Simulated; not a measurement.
# SO2: structure and electronic properties, part 3 of 3

The task, for SO2: find the equilibrium cell, compute bands, density of states and charges and locate the band edges and the effective masses.

DFT r2SCAN, scalar-relativistic, plane waves, PAW. Earlier steps stand in the parts before.

## Step 5: Static run: bands, density of states and charges

File input.yaml:

```yaml
crystal:
  lattice:
    - [5.9904084738, 0.0, 0.0]
    - [0.0, 2.9616192517, 3.1077989516]
    - [0.0, -2.9616192517, 3.1077989516]
  atoms:
    - { symbol: S, position: [0.0, -0.0024716088, -0.0024716088] }
    - { symbol: S, position: [0.5, 0.4975283912, 0.4975283912] }
    - { symbol: O, position: [0.141339675, 0.2694205212, 0.9690510877] }
    - { symbol: O, position: [0.858660325, 0.9690510877, 0.2694205212] }
    - { symbol: O, position: [0.358660325, 0.7694205212, 0.4690510877] }
    - { symbol: O, position: [0.641339675, 0.4690510877, 0.7694205212] }
basis:
  ecutwfc: 500
kpoints:
  mp_grid: { grid: [4, 6, 6] }
  band_path:
    path:
      - [[0.0, 0.0, 0.0], [0.0, 0.5, 0.5], [0.0, 0.5229651, 0.4770349]]
      - [[0.0, 0.4770349, -0.4770349], [0.0, 0.0, 0.0], [0.5, 0.0, 0.0], [0.5, 0.4770349, -0.4770349]]
      - [[0.5, 0.5229651, 0.4770349], [0.5, 0.5, 0.5], [0.0, 0.5, 0.5]]
      - [[0.0, 0.0, 0.0], [0.0, 0.5, 0.0], [0.5, 0.5, 0.0], [0.5, 0.0, 0.0], [0.5, 0.5, 0.5]]
    npoints: 14
hamiltonian:
  xc: r2scan
scf:
  occupations: { method: gaussian, width: 0.02 }
  n_extra_bands: 15
output:
  forces: true
  stress: true
  eigenvalues: true
  populations: true
  dos: { projected: true, de: 0.02, nscf_kmesh: { grid: [6, 9, 9] } }
  bader: true
  write_density: true
  write_potential: true
  elf: true
  volumetric_format: npy
```

The run is started by

```console
$ dft run input.yaml --threads 8 --pin off --max-ram 22528MiB --backend cpu --events-out ev --progress --plain --runs-dir out
```

The log of the run:

```text
Warning: RAYON_NUM_THREADS=8 ignored (pool sized by the plan → 8); use --threads N
scf.n_extra_bands = 15 over 18 filled bands (N_el = 36.0): the run solves 33 bands
[... 10 set-up lines as earlier in the session ...]
Crystal: 6 atoms, lattice volume = 110.273 Å³
Basis set: ecut = 500 eV, 2805 PW (Γ), exchange–correlation on 180×128×128 points (64 copies of the dense FFT grid, shifted against one another)
Bands: 33, of which v1, the nominal top of the filled ones, is band 18 counted from 1 (17 counted from 0)
[... 2 set-up lines as earlier in the session ...]
k-points: 39 of 144 (time reversal used)
[... 10 set-up lines as earlier in the session ...]
SCF iter   1: F=—  HF=-4081.740775 eV  |F-HF|=—  |Δ(HF+E_count)|=         —  Δρ=7.48e-3  dr2=4.31e-2  dr2_τ=6.21e-1  ethr=1.77e-3  ⟨swp⟩=6.1  Hψ=7027  notcnv=0  defer=77
preconditioner: auto → Resta (q_TF=auto, 2.264 Å⁻¹)  ε∞=2.3  [insulator: Δε(μ)=3.046 eV  Ē_g=18.851 eV  σ=0.020 eV  W_gap=1.00  n_scr=20 (ndim 8)  ℏωp=21.2 eV  f_vac=0.142  D(μ)=0.00/eV (n_scr^D=0)  ε∞_Penn≈2.3]
SCF iter   2: F=—  HF=-4081.800949 eV  |F-HF|=—  |Δ(HF+E_count)|=   6.02e-2  Δρ=4.50e-3  dr2=7.78e-3  dr2_τ=1.49e-3  ethr=1.20e-4  ⟨swp⟩=3.0  Hψ=2661  notcnv=0  defer=308
SCF iter   3: F=—  HF=-4081.796798 eV  |F-HF|=—  |Δ(HF+E_count)|=   4.15e-3  Δρ=1.29e-3  dr2=1.30e-3  dr2_τ=2.69e-4  ethr=2.16e-5  ⟨swp⟩=2.1  Hψ=1771  notcnv=0  defer=308
SCF iter   4: F=—  HF=-4081.796606 eV  |F-HF|=—  |Δ(HF+E_count)|=   1.92e-4  Δρ=3.28e-4  dr2=9.44e-5  dr2_τ=1.04e-5  ethr=3.61e-6  ⟨swp⟩=2.5  Hψ=1802  notcnv=0  defer=308
SCF iter   5: F=—  HF=-4081.796625 eV  |F-HF|=—  |Δ(HF+E_count)|=   1.87e-5  Δρ=1.16e-4  dr2=1.22e-5  dr2_τ=1.47e-6  ethr=2.62e-7  ⟨swp⟩=2.4  Hψ=1608  notcnv=0  defer=308
SCF iter   6: F=—  HF=-4081.796629 eV  |F-HF|=—  |Δ(HF+E_count)|=   4.12e-6  Δρ=3.20e-5  dr2=9.74e-7  dr2_τ=3.48e-8  ethr=3.40e-8  ⟨swp⟩=2.2  Hψ=1656  notcnv=0  defer=308
SCF iter   7: F=-4081.796630 eV  HF=-4081.796630 eV  |F-HF|=1.05e-8  |Δ(HF+E_count)|=   5.28e-7  Δρ=2.45e-6  dr2=8.28e-9  dr2_τ=9.01e-10  ethr=2.78e-10  ⟨swp⟩=13.5  Hψ=10007  notcnv=0
SCF 1 converged in 7 iterations: F = -4081.796630 eV  dr2 = 8.28e-9
NSCF: frozen V_eff on 158 k-points
NSCF: frozen V_eff on 100 k-points
SCF converged after 7 iterations
Free energy (F): -4081.796630 eV
Harris-Foulkes:  -4081.796630 eV  (|F-HF|=1.05e-8)
Internal energy: -4081.796630 eV  (E = F + TS)
E sigma→0 (E₀):  -4081.796630 eV
Fermi energy:    1.161679 eV
--- Per-component energies (eV) ---
  E_band       = -292.482085
  E_kinetic    = 917.961730
  E_local      = -2452.705140  (includes V_loc(G=0)·N_el)
  E_nonlocal   = 247.761159
  E_hartree    = 860.830985
  E_xc         = -470.580366
  E_vxc        = -608.036707  (∫ρ·V_xc dr)
  E_paw        = -1859.285898  (= ΣΔE_a)
  E_vpaw       = -158.863855  (= ΣTr[D̂ρ^β])
  E_aug_tail   = 0.003926  (compensation charges beyond the density's cutoff)
  E_vtau       = 39.733587  (kinetic-family band-sum trace: ∫τ·v_τ [+ j·A + Jᵃ·Aᵃ] dr)
  E_ewald      = -1325.435728
  E_core_change = -0.347297  (= ΣΔE_core)
  E_smearing   = -0.000000  (= −TS)
  E_closure    = -0.000000  (closes the sum)
  Σ components = -4081.796630   (vs F -4081.796630, Δ=0.00e0)
--- Forces (eV/Å), atoms counted from 1 ---
  atom   1  S      0.00000000     0.00000000    -0.00028883
  atom   2  S      0.00000000     0.00000000    -0.00028883
  atom   3  O      0.00030701     0.00034659     0.00015153
  atom   4  O     -0.00030701    -0.00034659     0.00015153
  atom   5  O     -0.00030701     0.00034659     0.00015153
  atom   6  O      0.00030701    -0.00034659     0.00015153
  max |Σ_I F_I| component: 2.84e-5 eV/Å
--- Stress (GPa, compression-positive) ---
        0.003448       0.000000       0.000000
        0.000000       0.006221       0.000000
        0.000000       0.000000       0.000691
  P = ⅓ Tr σ = 0.0035 GPa (0.035 kbar)
--- Band table (eV; the first three rows and the last of 39) ---
  k-point 0: bands = ["-22.9695", "-22.7690", "-20.3678", "-20.3078", "-9.2556", "-8.7072", "-5.8138", "-5.6580", "-5.2391", "-5.1024", "-4.9550", "-4.7748", "-2.7925", "-2.0045", "-1.7920", "-1.5683", "-1.5188", "-0.9957", "2.6718", "3.0469", "7.3057", "8.2862", "9.1531", "9.9818", "10.1627", "10.7157", "11.5799", "13.8918", "13.9722", "14.7281", "15.3218", "15.3359", "15.4732"]
  k-point 1: bands = ["-22.9502", "-22.7759", "-20.3663", "-20.3150", "-9.2827", "-8.8233", "-5.7672", "-5.6425", "-5.3205", "-5.2358", "-4.8580", "-4.7084", "-2.6834", "-2.0379", "-1.7964", "-1.6710", "-1.3168", "-0.9590", "2.7706", "3.0697", "7.3641", "8.3345", "8.9606", "9.8268", "10.1279", "10.8064", "11.8928", "13.7873", "13.8393", "14.1357", "14.9176", "15.3749", "15.9038"]
  k-point 2: bands = ["-22.9011", "-22.7998", "-20.3609", "-20.3320", "-9.3133", "-9.0637", "-5.6893", "-5.6245", "-5.4051", "-5.3726", "-4.7600", "-4.6628", "-2.4716", "-2.1392", "-1.7958", "-1.7289", "-1.0536", "-0.8903", "3.0097", "3.1483", "7.5673", "8.4685", "8.4691", "9.2741", "10.4781", "10.8620", "12.4517", "13.3241", "13.4120", "14.1165", "14.1435", "15.1584", "16.1240"]
  k-point 38: bands = ["-22.8172", "-22.8172", "-20.3618", "-20.3618", "-9.4694", "-9.4694", "-5.7868", "-5.7868", "-5.2239", "-5.2239", "-4.8358", "-4.8358", "-2.2923", "-2.2923", "-1.6396", "-1.6396", "-0.5042", "-0.5042", "3.4660", "3.4660", "7.7387", "7.7387", "8.4241", "8.4241", "11.0973", "11.0973", "12.7572", "12.7572", "13.8495", "13.8495", "14.5252", "14.5252", "15.9666"]
--- Löwdin populations: 6 sites ---
  site symbol       q [e]
     0      S      4.3741
     1      S      4.3741
     2      O      6.6247
     3      O      6.6247
     4      O      6.6247
     5      O      6.6247
  spilling = 0.020913 (of n_electrons = 36.000000)
--- Bader charges: 6 sites ---
  site symbol  charge [e]  shift [e]
     0      S      2.5027     0.0140
     1      S      2.5027     0.0140
     2      O     -1.2514     0.0070
     3      O     -1.2513     0.0070
     4      O     -1.2514     0.0070
     5      O     -1.2514     0.0070
  estimated error of the sums over rays = 2.2e-4 e
```

It took 27 s on 8 threads of an x86-64 CPU, shared host; peak memory 0.99 GiB.

Site by site:

| atom | Löwdin electrons | Bader charge (e) | Bader volume (Å³) |
| --- | --- | --- | --- |
| S1 | 4.37 | +2.50 | 15.0 |
| S2 | 4.37 | +2.50 | 15.0 |
| O3 | 6.62 | -1.25 | 19.2 |
| O4 | 6.62 | -1.25 | 19.2 |
| O5 | 6.62 | -1.25 | 19.2 |
| O6 | 6.62 | -1.25 | 19.2 |

The Löwdin counts miss 0.75 of the 36 electrons, which the atomic orbitals do not span, so they are no charges.

From bands.tsv, the levels nearest the gap at the path's corners, in eV from the valence-band top:

```tsv
point	band 15	band 16	band 17	band 18	band 19	band 20	band 21	band 22
Γ	-1.44	-1.22	-1.17	-0.65	3.02	3.40	7.65	8.63
Y	-1.36	-1.09	-0.26	0.00	3.72	3.96	6.73	8.25
C0	-1.37	-1.09	-0.26	0.00	3.72	3.95	6.75	8.25
Σ0	-1.37	-1.09	-0.26	0.00	3.72	3.95	6.75	8.25
Γ	-1.44	-1.22	-1.17	-0.65	3.02	3.40	7.65	8.63
Z	-1.64	-1.64	-0.72	-0.72	3.18	3.18	8.68	8.68
A0	-1.29	-1.29	-0.16	-0.16	3.81	3.81	8.09	8.09
E0	-1.29	-1.29	-0.16	-0.16	3.81	3.81	8.09	8.09
T	-1.29	-1.29	-0.16	-0.16	3.81	3.81	8.09	8.09
Y	-1.36	-1.09	-0.26	0.00	3.72	3.96	6.73	8.25
Γ	-1.44	-1.22	-1.17	-0.65	3.02	3.40	7.65	8.63
S	-1.42	-1.42	-0.55	-0.55	3.53	3.53	8.28	8.28
R	-1.35	-1.35	-0.55	-0.55	3.58	3.58	8.08	8.08
Z	-1.64	-1.64	-0.72	-0.72	3.18	3.18	8.68	8.68
T	-1.29	-1.29	-0.16	-0.16	3.81	3.81	8.09	8.09
```

Highest filled and lowest empty level along the path:

```
distance (1/Å)  highest filled (eV)  lowest empty (eV)
          0.00                -0.65               3.02
          0.29                -0.64               3.21
          0.58                -0.46               3.51
          0.87                -0.06               3.69
          1.02                 0.00               3.72
          1.03                 0.00               3.72
          1.05                 0.00               3.72
          1.06                 0.00               3.72
          1.28                -0.11               3.59
          1.57                -0.37               3.29
          1.85                -0.59               3.07
          2.11                -0.65               3.02
          2.26                -0.64               3.04
          2.41                -0.65               3.09
          2.56                -0.70               3.16
          2.81                -0.72               3.24
          3.10                -0.60               3.47
          3.39                -0.30               3.71
          3.61                -0.16               3.81
          3.62                -0.16               3.81
          3.64                -0.16               3.81
          3.65                -0.16               3.81
          3.73                -0.13               3.79
          3.88                -0.07               3.75
          4.03                -0.02               3.73
          4.18                 0.00               3.72
          4.34                -0.63               3.06
          4.55                -0.57               3.23
          4.76                -0.53               3.44
          4.95                -0.55               3.53
          5.10                -0.55               3.54
          5.25                -0.55               3.56
          5.40                -0.55               3.58
          5.60                -0.56               3.50
          5.80                -0.64               3.33
          6.01                -0.71               3.21
          6.24                -0.72               3.19
          6.53                -0.61               3.36
          6.82                -0.36               3.62
          7.11                -0.17               3.80
```

Counts of states by energy window (eV from the valence-band top), total and by projection:

```csv
from,to,total,S 3p,O 2p
-8,-7,0.00,0.00,0.00
-7,-6,0.00,0.00,0.00
-6,-5,5.01,1.51,3.03
-5,-4,6.99,2.04,4.22
-4,-3,0.00,0.00,0.00
-3,-2,1.68,0.00,1.62
-2,-1,6.36,0.13,6.02
-1,0,3.96,0.44,2.68
0,1,0.00,0.00,0.00
1,2,0.00,0.00,0.00
2,3,0.01,0.00,0.00
3,4,3.99,2.11,1.75
4,5,0.00,0.00,0.00
5,6,0.00,0.00,0.00
6,7,0.05,0.02,0.01
7,8,1.28,0.47,0.21
8,9,3.42,1.50,0.59
```

A further 12 or so states lie below the table's range.

The maps below are laid out on this run's own conventional cell (a, b, c = 5.990, 5.923, 6.216 Å).

Density in a lattice plane of the grid's cell (edges 5.99 and 5.92 Å, at 0.119 of the third edge), which holds O.

Ten even steps from ' ' (0.01 e/Å³) to '@' (6.95 e/Å³):
```
..                                    ..::--::..
..                                  ..==####++::
..                                  ::++@@@@**--
                                    ..==####==..
              ..::::..                ..::::..  
            ..==####==..                        
            ::++@@@@**--..                      
            ..==####++::..                      
              ..::--::....                      
                  ..............                
                        ....::--::..            
                        ..::++####==..          
                        ..--**@@@@++::          
                          ..==####==..          
    ..::::..                ..::::..            
  ..==####==..                                  
..--**@@@@++::                                  
..::++####==..                                  
....::--::..                                    
........                                  ......
```
Columns run along the first of these edges and rows up along the second, over one cell in 24 and 20 even steps from the bottom left corner. Atoms in the plane (fractional): O at (0.14, 0.15), O at (0.86, 0.85), O at (0.36, 0.65), O at (0.64, 0.35).

ELF in the same plane.

Ten even steps from ' ' (0.00) to '@' (0.86):
```
**++++++==--..                  ::++##%%%%%%%%%%
##++==--..                    ..==##@@%%##**%%%%
##++--..      ::--==--::        ==%%@@@@++==##%%
##==..    ..==##%%%%##**--      --%%@@@@%%%%%%%%
++::      ++%%@@@@@@@@%%++::      ++%%@@@@@@@@%%
--      --%%@@@@%%%%%%%%##==..    ..==##%%%%##**
        ==%%@@@@++==##%%##++--..      ::--==--::
      ..==##@@%%##**%%%%##++==--..              
        ::++##%%%%%%%%%%**++++++==--..          
          ::++**######++==++######**++::        
            ..--==++++++**%%%%%%%%%%##++::      
                ..--==++##%%%%**##%%@@##==..    
  ::--==--::      ..--++##%%##==++@@@@%%==      
--**##%%%%##==..    ..==##%%%%%%%%@@@@%%--      
++%%@@@@@@@@%%++      ::++%%@@@@@@@@%%++      ::
##%%%%%%%%@@@@%%--      --**##%%%%##==..    ..==
##%%##==++@@@@%%==        ::--==--::      ..--++
##%%%%**##%%@@##==..                    ..--==++
**%%%%%%%%%%##++::                  ..--==++++++
==++######**++::                  ::++**######++
```
Columns run along the first of these edges and rows up along the second, over one cell in 24 and 20 even steps from the bottom left corner. Atoms in the plane (fractional): O at (0.14, 0.15), O at (0.86, 0.85), O at (0.36, 0.65), O at (0.64, 0.35).

Both are smooth fields of the valence electrons: close to the nuclei they are not physical.

The highest ELF values outside the cores: 0.99 beside S, off the lines to its neighbours, 1.0 Å from S; 0.89 beside O, off the lines to its neighbours, 0.6 Å from O; 0.81 in the shell around O, 0.7 Å from O.

## Step 6: Seeking the band edges over the whole zone

File input.yaml:

```yaml
crystal:
  lattice:
    - [5.9904084738, 0.0, 0.0]
    - [0.0, 2.9616192517, 3.1077989516]
    - [0.0, -2.9616192517, 3.1077989516]
  atoms:
    - { symbol: S, position: [0.0, -0.0024716088, -0.0024716088] }
    - { symbol: S, position: [0.5, 0.4975283912, 0.4975283912] }
    - { symbol: O, position: [0.141339675, 0.2694205212, 0.9690510877] }
    - { symbol: O, position: [0.858660325, 0.9690510877, 0.2694205212] }
    - { symbol: O, position: [0.358660325, 0.7694205212, 0.4690510877] }
    - { symbol: O, position: [0.641339675, 0.4690510877, 0.7694205212] }
basis:
  ecutwfc: 500
kpoints:
  mp_grid: { grid: [4, 6, 6] }
  band_path: { path: [VBM, CBM], npoints: 2 }
hamiltonian:
  xc: r2scan
scf:
  occupations: { method: gaussian, width: 0.02 }
output:
  forces: false
  stress: false
  eigenvalues: true
checkpoint:
  read: start.run
  write: ck
  compress: false
  write_wavefunctions: false
  write_every: 100000
```

The run is started by

```console
$ dft run input.yaml --threads 8 --pin off --max-ram 22528MiB --backend cpu --events-out ev --progress --plain --runs-dir out
```

The log of the run, shortened:

```text
Warning: RAYON_NUM_THREADS=8 ignored (pool sized by the plan → 8); use --threads N
[...]
[... 4 set-up lines as earlier in the session ...]
[...]
Crystal: 6 atoms, lattice volume = 110.273 Å³
[...]
NSCF: frozen V_eff on 52 k-points
NSCF: frozen V_eff on 52 k-points
NSCF: frozen V_eff on 52 k-points
NSCF: frozen V_eff on 46 k-points
NSCF: frozen V_eff on 11 k-points
NSCF: frozen V_eff on 10 k-points
NSCF: frozen V_eff on 10 k-points
NSCF: frozen V_eff on 10 k-points
NSCF: frozen V_eff on 3 k-points
SCF converged after 3 iterations
Free energy (F): -4081.796630 eV
[...]
E sigma→0 (E₀):  -4081.796630 eV
Fermi energy:    1.161683 eV
[...]
--- Band table (eV; the first three rows and the last of 39) ---
[... band rows left out ...]
[...]
```

It took 8.8 s on 8 threads of an x86-64 CPU, shared host; peak memory 0.73 GiB.

start.run is the saved state of the run that this one goes on from.

## Step 7: Eigenvalues a small step from each edge

input.yaml, as its differences from that of step 6:

```diff
@@ -16,3 +16,2 @@
   mp_grid: { grid: [4, 6, 6] }
-  band_path: { path: [VBM, CBM], npoints: 2 }
 hamiltonian:
@@ -25,2 +24,35 @@
   eigenvalues: true
+  eigenstates:
+    kpoints:
+      - [0.0, 0.5, 0.5]
+      - [0.019068062, 0.5, 0.5]
+      - [-0.019068062, 0.5, 0.5]
+      - [0.0, 0.509427127, 0.490572873]
+      - [0.0, 0.490572873, 0.509427127]
+      - [0.0, 0.509892431, 0.509892431]
+      - [0.0, 0.490107569, 0.490107569]
+      - [0.013483156, 0.506665985, 0.493334015]
+      - [-0.013483156, 0.493334015, 0.506665985]
+      - [0.013483156, 0.506995005, 0.506995005]
+      - [-0.013483156, 0.493004995, 0.493004995]
+      - [0.0, 0.513660991, 0.50032902]
+      - [0.0, 0.486339009, 0.49967098]
+      - [0.011008951, 0.511154152, 0.500268644]
+      - [-0.011008951, 0.488845848, 0.499731356]
+      - [0.0, 0.0, 0.0]
+      - [0.019068062, 0.0, 0.0]
+      - [-0.019068062, 0.0, 0.0]
+      - [0.0, 0.009427127, -0.009427127]
+      - [0.0, -0.009427127, 0.009427127]
+      - [0.0, 0.009892431, 0.009892431]
+      - [0.0, -0.009892431, -0.009892431]
+      - [0.013483156, 0.006665985, -0.006665985]
+      - [-0.013483156, -0.006665985, 0.006665985]
+      - [0.013483156, 0.006995005, 0.006995005]
+      - [-0.013483156, -0.006995005, -0.006995005]
+      - [0.0, 0.013660991, 0.00032902]
+      - [0.0, -0.013660991, -0.00032902]
+      - [0.011008951, 0.011154152, 0.000268644]
+      - [-0.011008951, -0.011154152, -0.000268644]
+    e_range: [-4.520286, 4.520286]
 checkpoint:
```

The run is started by

```console
$ dft run input.yaml --threads 8 --pin off --max-ram 22528MiB --backend cpu --events-out ev --progress --plain --runs-dir out
```

The log of the run, shortened:

```text
[...]
NSCF: frozen V_eff on 30 k-points
SCF converged after 3 iterations
Free energy (F): -4081.796630 eV
[...]
E sigma→0 (E₀):  -4081.796630 eV
Fermi energy:    1.161683 eV
[...]
--- Band table (eV; the first three rows and the last of 39) ---
  k-point 0: bands = ["-22.9695", "-22.7690", "-20.3678", "-20.3078", "-9.2556", "-8.7072", "-5.8138", "-5.6580", "-5.2391", "-5.1024", "-4.9550", "-4.7749", "-2.7925", "-2.0045", "-1.7920", "-1.5683", "-1.5189", "-0.9957", "2.6718", "3.0469", "7.3057", "8.2862", "9.1531", "9.9818"]
[...]
```

It took 4 s on 8 threads of an x86-64 CPU, shared host; peak memory 0.74 GiB.

The search puts the valence top at k = (0.000, 0.500, 0.500) and the conduction bottom at (0.000, 0.000, 0.000), 3.02 eV apart.

Effective masses from the curvature, by central differences over 0.02 1/Å, in electron masses along Cartesian directions (n/a: flat, of the wrong sign, or not an extremum):

```csv
carrier,band,x,y,z,[110],[101],[011],[111]
hole,18,4.16,2.15,1.33,2.83,2.02,1.65,2.06
electron,19,7.28,3.63,1.56,4.87,2.57,2.18,2.85
```

## Step 8: Outcome

The summary covers parts 1 to 3. Changes of volume or cell count from the first structure of part 1.

```
                                                               quantity                                                                      value
                                            relaxed cell (conventional)  a = 5.990 Å, b = 5.923 Å, c = 6.216 Å, α = 90.00°, β = 90.00°, γ = 90.00°
                                                   space group (0.01 Å)                                                              Aea2 (No. 41)
                                                                 volume                                                              18.38 Å³/atom
formation energy (elements from runs with the same settings, not shown)                                                              -1.04 eV/atom
                                                                    gap                                              3.02 eV, indirect on the path
                                                          Bader charges                                                         S +2.50, O -1.25 e
                                                      gap over the zone                                                          3.02 eV, indirect
                          valence top, conduction bottom (fractional k)                               (0.000, 0.500, 0.500), (0.000, 0.000, 0.000)
                                                            hole masses                               1.33 to 4.16 m0 along the directions sampled
                                                        electron masses                               1.56 to 7.28 m0 along the directions sampled
```

The volume hardly moved (-0.4 %). The shape changed too: the edges of the input's cell moved by -1.3, +0.5, +0.5 %. The gap is 3.02 eV, with the valence top at Y and the conduction bottom at Γ on the path. Of the projected weight, the top eV of the valence band is O 2p (71 %), and the lowest eV of the conduction band S 3p (54 %) and O 2p (45 %). Bader charges of up to 2.5 e point to polar bonding. The curvatures give 1.56 to 7.28 m0 for electrons and 1.33 to 4.16 m0 for holes. These cover the sampled directions only.
